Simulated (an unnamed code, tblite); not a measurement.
# [FeH6]4-: rung by rung, part 2 of 2

Aim: run the singlet of [FeH6]4- at one geometry on many levels, and compare frontier levels, spin and run time.

unnamed code, Gaussian basis; as each input shows. Earlier steps stand in the parts before.

## Step 14: B3LYP-D4/6-31G

Input file in.yaml:

```yaml
crystal:
  periodic: [false, false, false]
  atoms:
    - {symbol: Fe, position_ang: [0.129168, -0.103739, -0.106910]}
    - {symbol: H, position_ang: [-0.625789, -0.262336, 1.124691]}
    - {symbol: H, position_ang: [-0.313176, -0.392684, -1.492893]}
    - {symbol: H, position_ang: [1.451363, 0.543119, -0.288098]}
    - {symbol: H, position_ang: [-1.184569, 0.493640, -0.276828]}
    - {symbol: H, position_ang: [0.088445, 1.165302, 0.599974]}
    - {symbol: H, position_ang: [0.454558, -1.443312, 0.440074]}
basis:
  gaussian: {orbitals: 6-31G}
total_charge: -4
hamiltonian: {xc: {name: B3LYP}, dispersion: d4}
scf: {omitted_lower_state_checks: [starts]}
output: {orbitals: {seedname: orbitals}}
```

The run is started by

```
> dft run in.yaml --threads 4 --pin off --events-out ev --progress --plain --max-ram 3916MiB
```

Log:

```text
Functional definition: B3LYP
  name "B3LYP"
  cite "Stephens, Devlin, Chabalowski & Frisch, J. Phys. Chem. 98, 11623 (1994) doi:10.1021/j100096a001"
  cite "Becke, Phys. Rev. A 38, 3098 (1988) doi:10.1103/PhysRevA.38.3098"
  cite "Lee, Yang & Parr, Phys. Rev. B 37, 785 (1988) doi:10.1103/PhysRevB.37.785"
  cite "Vosko, Wilk & Nusair, Can. J. Phys. 58, 1200 (1980) doi:10.1139/p80-159"
  parameter a0 = 0.2
  parameter ax = 0.72
  parameter ac = 0.81
  exchange = (1 - a0 - ax)*slater_x + ax*b88_x + a0*exact_x
  correlation = (1 - ac)*vwn_rpa_c + ac*lyp_c
these checks for a lower state are left out or cut short: starts
466 factors; integrals over basis functions are off by at most 3.5e-4 eV
mean field evaluation 1: about -34048.2042 eV, gradient 3.3e2 eV
mean field evaluation 2: about -33741.3336 eV, gradient 5.0e2 eV
mean field evaluation 4: about -34161.5200 eV, gradient 4.1e2 eV
mean field evaluation 8: about -34318.4718 eV, gradient 3.1e2 eV
mean field evaluation 16: about -34449.9830 eV, gradient 1.5e-2 eV
mean field -34449.98297010 eV, -1266.0135231141 hartree, gradient 2.2e-5 eV, S^2 0.000000; 0 other end points of the search recorded, 0 dependent functions left out
reference -34449.98316873 eV, -1266.0135304135 hartree; 18, 18 occupied and 23, 23 virtual orbitals, 466 factors
Total energy: -34455.74031580 eV, -1266.2251016659 hartree
Checks for a lower state left out: starts
```

It took 0.7 s on 4 threads of Arm Neoverse V2, shared host.

Report: HOMO 14.56 eV, LUMO 17.10 eV. Doubts: highest occupied level lies above zero.

## Step 15: CCSD(T)/def2-TZVPPD

Changes to in.yaml since step 14:

```diff
@@ -11,5 +11,5 @@
 basis:
-  gaussian: {orbitals: 6-31G}
+  gaussian: {orbitals: "def2-TZVPPD.json", initial_orbitals: start.molden}
 total_charge: -4
-hamiltonian: {xc: {name: B3LYP}, dispersion: d4}
+correlation: {method: ccsd_t}
 scf: {omitted_lower_state_checks: [starts]}
```

Same command.

Log:

```text
Functional definition: HF
  name "HF"
  cite "Fock, Z. Phys. 61, 126 (1930) doi:10.1007/BF01340294"
  parent pbe
  exchange = exact_x
  correlation = 0
these checks for a lower state are left out or cut short: starts
1000 factors; integrals over basis functions are off by at most 7.5e-4 eV
mean field evaluation 1: about -34403.3311 eV, gradient 2.7e1 eV
mean field evaluation 2: about -34405.2206 eV, gradient 1.5e1 eV
mean field evaluation 4: about -34407.9359 eV, gradient 5.4e0 eV
mean field evaluation 8: about -34409.0196 eV, gradient 1.4e-1 eV
mean field evaluation 16: about -34409.0212 eV, gradient 4.3e-5 eV
mean field evaluation 32: about -34396.3616 eV, gradient 3.2e1 eV
mean field evaluation 64: about -34405.1820 eV, gradient 6.6e0 eV
mean field evaluation 96: about -34402.4076 eV, gradient 1.9e1 eV
mean field evaluation 128: about -34406.2288 eV, gradient 6.5e0 eV
a density is far from that of the atoms, so the factors are made again for it
1229 factors; integrals over basis functions are off by at most 6.4e-4 eV
mean field evaluation 160: about -34409.0141 eV, gradient 2.3e-2 eV
mean field evaluation 192: about -34407.6193 eV, gradient 6.5e-1 eV
mean field evaluation 224: about -34382.2278 eV, gradient 1.3e2 eV
mean field evaluation 256: about -34401.9372 eV, gradient 7.3e0 eV
mean field evaluation 288: about -34401.8600 eV, gradient 1.7e1 eV
mean field -34409.01450500 eV, -1264.5079597909 hartree, gradient 2.3e-6 eV, S^2 0.000000; 2 other end points of the search recorded, 0 dependent functions left out; unrestricted orbitals would lower it
mean field evaluation 320: about -34410.9515 eV, gradient 3.7e-1 eV
mean field evaluation 352: about -34406.5819 eV, gradient 3.0e-2 eV
mean field evaluation 384: about -34399.7320 eV, gradient 3.4e1 eV
mean field evaluation 416: about -34405.6775 eV, gradient 1.7e0 eV
mean field evaluation 448: about -34406.5819 eV, gradient 1.3e-4 eV
determinant -34409.01450500 eV, -1264.5079597909 hartree, with singles and doubles -34435.86269358 eV, -1265.4946125230 hartree
determinant -34408.49036359 eV, -1264.4886979496 hartree, with singles and doubles -34434.59895886 eV, -1265.4481711286 hartree
unrestricted determinant -34410.95275681 eV, -1264.5791892312 hartree, S^2 2.6628
5 core orbitals not correlated: weight in the atoms' cores, before any rotation towards them, 1.000 or more for the frozen orbitals, at most 0.000 for the correlated occupied ones
reference -34409.01450500 eV, -1264.5079597909 hartree; 13, 13 occupied and 151, 151 virtual orbitals, 1229 factors
second order -28.85960748 eV of doubles, -0.00000000 eV of singles
cycle   1  -26.42490683 eV  change    -1.6e0 eV  update   1.1e-1
cycle   2  -26.74039988 eV  change   -3.2e-1 eV  update   7.9e-2
cycle   3  -26.78412739 eV  change   -4.4e-2 eV  update   1.0e-1
cycle   4  -26.96247424 eV  change   -1.8e-1 eV  update   9.4e-2
cycle   5  -27.42465679 eV  change   -4.6e-1 eV  update   7.9e-2
cycle   6  -27.45631136 eV  change   -3.2e-2 eV  update   7.1e-2
cycle   7  -27.86814656 eV  change   -4.1e-1 eV  update   6.7e-2
cycle   8  -28.13654985 eV  change   -2.7e-1 eV  update   4.8e-2
cycle   9  -28.10017237 eV  change    3.6e-2 eV  update   2.4e-2
cycle  10  -28.22825346 eV  change   -1.3e-1 eV  update   1.6e-2
cycle  11  -28.16878992 eV  change    5.9e-2 eV  update   1.6e-2
cycle  12  -28.17583109 eV  change   -7.0e-3 eV  update   6.3e-3
cycle  13  -28.19559304 eV  change   -2.0e-2 eV  update   5.7e-3
cycle  14  -28.19005677 eV  change    5.5e-3 eV  update   2.1e-3
cycle  15  -28.19025256 eV  change   -2.0e-4 eV  update   8.5e-4
cycle  16  -28.19251798 eV  change   -2.3e-3 eV  update   6.4e-4
cycle  17  -28.19159870 eV  change    9.2e-4 eV  update   4.1e-4
cycle  18  -28.19189997 eV  change   -3.0e-4 eV  update   2.6e-4
cycle  19  -28.19170808 eV  change    1.9e-4 eV  update   2.0e-4
cycle  20  -28.19151999 eV  change    1.9e-4 eV  update   1.5e-4
cycle  21  -28.19142285 eV  change    9.7e-5 eV  update   1.0e-4
cycle  22  -28.19145470 eV  change   -3.2e-5 eV  update   6.6e-5
cycle  23  -28.19135531 eV  change    9.9e-5 eV  update   5.1e-5
cycle  24  -28.19141689 eV  change   -6.2e-5 eV  update   3.7e-5
cycle  25  -28.19147960 eV  change   -6.3e-5 eV  update   2.6e-5
cycle  26  -28.19148510 eV  change   -5.5e-6 eV  update   1.8e-5
cycle  27  -28.19150925 eV  change   -2.4e-5 eV  update   1.4e-5
cycle  28  -28.19153500 eV  change   -2.6e-5 eV  update   1.1e-5
cycle  29  -28.19153516 eV  change   -1.6e-7 eV  update   8.4e-6
perturbative correction -4.87478728 eV, -0.1791451283 hartree
WARN: the results are in doubt because among natural orbitals the method converges to other amplitudes
Total energy: -34442.08082744 eV, -1265.7231247276 hartree
In doubt: among natural orbitals the method converges to other amplitudes
Checks for a lower state left out: starts
```

Run time: 80 s. Hardware: 4 threads of Arm Neoverse V2, shared host; peak memory 1.7 GiB.

From the report: Hartree-Fock HOMO 12.22 eV, LUMO 14.64 eV; T1 0.265. Doubts: state flagged by the program, large T1 diagnostic, restricted state is unstable towards broken spin symmetry, highest occupied level lies above zero.

## Step 16: MP2/def2-TZVPD

Changes to in.yaml since step 15:

```diff
@@ -11,5 +11,5 @@
 basis:
-  gaussian: {orbitals: "def2-TZVPPD.json", initial_orbitals: start.molden}
+  gaussian: {orbitals: def2-TZVPD, initial_orbitals: start.molden}
 total_charge: -4
-correlation: {method: ccsd_t}
+correlation: {method: mp2}
 scf: {omitted_lower_state_checks: [starts]}
```

The command is unchanged.

Log:

```text
Functional definition: HF
  name "HF"
  cite "Fock, Z. Phys. 61, 126 (1930) doi:10.1007/BF01340294"
  parent pbe
  exchange = exact_x
  correlation = 0
these checks for a lower state are left out or cut short: starts
904 factors; integrals over basis functions are off by at most 4.5e-4 eV
mean field evaluation 1: about -34403.9317 eV, gradient 2.3e1 eV
mean field evaluation 2: about -34404.9396 eV, gradient 1.6e1 eV
mean field evaluation 4: about -34407.3465 eV, gradient 5.5e0 eV
mean field evaluation 8: about -34407.7026 eV, gradient 4.2e-2 eV
mean field evaluation 16: about -34407.7034 eV, gradient 2.3e-3 eV
mean field -34407.70335513 eV, -1264.4597759221 hartree, gradient 2.9e-6 eV, S^2 0.000000; 0 other end points of the search recorded, 0 dependent functions left out; unrestricted orbitals would lower it
mean field evaluation 32: about -34409.4772 eV, gradient 8.5e-1 eV
unrestricted determinant -34409.53731161 eV, -1264.5271725795 hartree, S^2 2.6576
5 core orbitals not correlated: weight in the atoms' cores, before any rotation towards them, 1.000 or more for the frozen orbitals, at most 0.000 for the correlated occupied ones
reference -34407.70335513 eV, -1264.4597759221 hartree; 13, 13 occupied and 84, 84 virtual orbitals, 904 factors
second order -25.43390812 eV of doubles, -0.00000000 eV of singles
Total energy: -34433.13726326 eV, -1265.3944548059 hartree
Checks for a lower state left out: starts
```

Run time: 2.6 s. Hardware: 4 threads of Arm Neoverse V2, shared host.

From the report: Hartree-Fock HOMO 12.87 eV, LUMO 15.51 eV. Doubts: restricted state is unstable towards broken spin symmetry, highest occupied level lies above zero.

## Step 17: RPA/def2-TZVPD

Changes to in.yaml since step 16:

```diff
@@ -13,4 +13,4 @@
 total_charge: -4
-correlation: {method: mp2}
+hamiltonian: {xc: pbe}
+correlation: {method: rpa}
 scf: {omitted_lower_state_checks: [starts]}
-output: {orbitals: {seedname: orbitals}}
```

The command is unchanged.

Log:

```text
Functional definition: PBE
  name "PBE"
  cite "Perdew, Burke & Ernzerhof, Phys. Rev. Lett. 77, 3865 (1996) doi:10.1103/PhysRevLett.77.3865"
  parent pbe
  parameter kappa = 0.804
  parameter beta = 0.06672455060314922
  exchange = pbe_x(kappa = kappa, mu = beta*pi^2/3)
  correlation = pbe_c(beta = beta)
these checks for a lower state are left out or cut short: starts
904 factors; integrals over basis functions are off by at most 4.5e-4 eV
mean field evaluation 1: about -34453.5830 eV, gradient 8.0e0 eV
mean field evaluation 2: about -34453.6924 eV, gradient 4.8e-1 eV
mean field evaluation 4: about -34453.6841 eV, gradient 8.3e-3 eV
mean field evaluation 8: about -34453.6841 eV, gradient 2.3e-6 eV
mean field -34453.68410228 eV, -1266.1495372128 hartree, gradient 2.3e-6 eV, S^2 0.000000; 0 other end points of the search recorded, 0 dependent functions left out; unrestricted orbitals would lower it
mean field evaluation 16: about -34411.6947 eV, gradient 9.1e0 eV
unrestricted determinant -34413.20482014 eV, -1264.6619510322 hartree, S^2 3.6629
5 core orbitals not correlated: weight in the atoms' cores, before any rotation towards them, 1.000 or more for the frozen orbitals, at most 0.000 for the correlated occupied ones
reference -34403.44563285 eV, -1264.3033075143 hartree; 13, 13 occupied and 84, 84 virtual orbitals, 904 factors
Total energy: -34441.75048889 eV, -1265.7109850098 hartree
Checks for a lower state left out: starts
```

It took 2.4 s on 4 threads of Arm Neoverse V2, shared host.

 Doubts: restricted state is unstable towards broken spin symmetry.

## Step 18: Comparison

| level | functions | HOMO (eV) | LUMO (eV) | gap (eV) | time |
| --- | --- | --- | --- | --- | --- |
| HF/STO-3G | 24 | 30.26 | 48.59 | 18.33 | 0.15 s |
| HF/6-31G | 41 | 15.52 | 19.61 | 4.09 | 0.4 s |
| PBE-D4/def2-SVPD | 82 | 13.06 | 13.76 | 0.70 | 1.2 s |
| PBE-D4/def2-TZVPD | 102 | 11.97 | 13.02 | 1.05 | 0.95 s |
| r2SCAN-D4/def2-TZVPD | 102 | 12.05 | 13.19 | 1.15 | 1.9 s |
| r2SCANh-D4/def2-TZVPD | 102 | 11.92 | 13.42 | 1.50 | 1.8 s |
| B3LYP-D4/6-31G | 41 | 14.56 | 17.10 | 2.54 | 0.7 s |
| PBE0-D4/def2-SVPD | 82 | 12.69 | 14.27 | 1.58 | 1.9 s |
| PBE0-D4/def2-TZVPD | 102 | 11.68 | 13.59 | 1.91 | 1.9 s |
| r2SCAN0-D4/def2-TZVPD | 102 | 11.76 | 13.72 | 1.96 | 2.1 s |
| HSE06-D4/def2-TZVPD | 102 | 11.97 | 13.24 | 1.27 | 1.2 s |
| ωB97X-V/def2-TZVPD | 102 | 10.85 | 15.19 | 4.34 | 10 s |

The pieces so far (eV):

| basis | HF | MP2 correlation | CCSD correlation | (T) | total |
| --- | --- | --- | --- | --- | --- |
| def2-TZVPPD | -34409.0145 | -28.8596 | -28.1915 | -4.8748 | -34442.0808 |
| def2-TZVPD | -34407.7034 | -25.4339 |  |  | -34433.1373 (MP2) |

## Step 19: Summary of results

What follows sums up all 2 parts.

| quantity | value |
| --- | --- |
| gap in def2-TZVPD, named functionals, smallest and largest | 1.05 eV (PBE-D4), 4.34 eV (ωB97X-V) |
| correlation energy, CCSD(T)/def2-TZVPPD | -33.07 eV |
| correlation energy, MP2/def2-TZVPD | -25.43 eV |
| PBE0 total energy, smallest basis above largest | 6.16 eV (def2-SVPD, def2-TZVPD) |

What this shows: Orbital gaps of the named functionals in def2-TZVPD span 1.05 eV (PBE-D4) to 4.34 eV (ωB97X-V); exact exchange widens it. All 7 functionals in this basis put the HOMO above zero: at these levels the basis alone holds the outermost electron. Notes on CCSD(T)/def2-TZVPPD and its Hartree-Fock reference, which MP2 shares: large T1 diagnostic, restricted state is unstable towards broken spin symmetry, state flagged by the program.

The slowest run with a step of its own, CCSD(T)/def2-TZVPPD, took 80 s; the quickest functional in def2-TZVPD took 0.95 s (shared host).
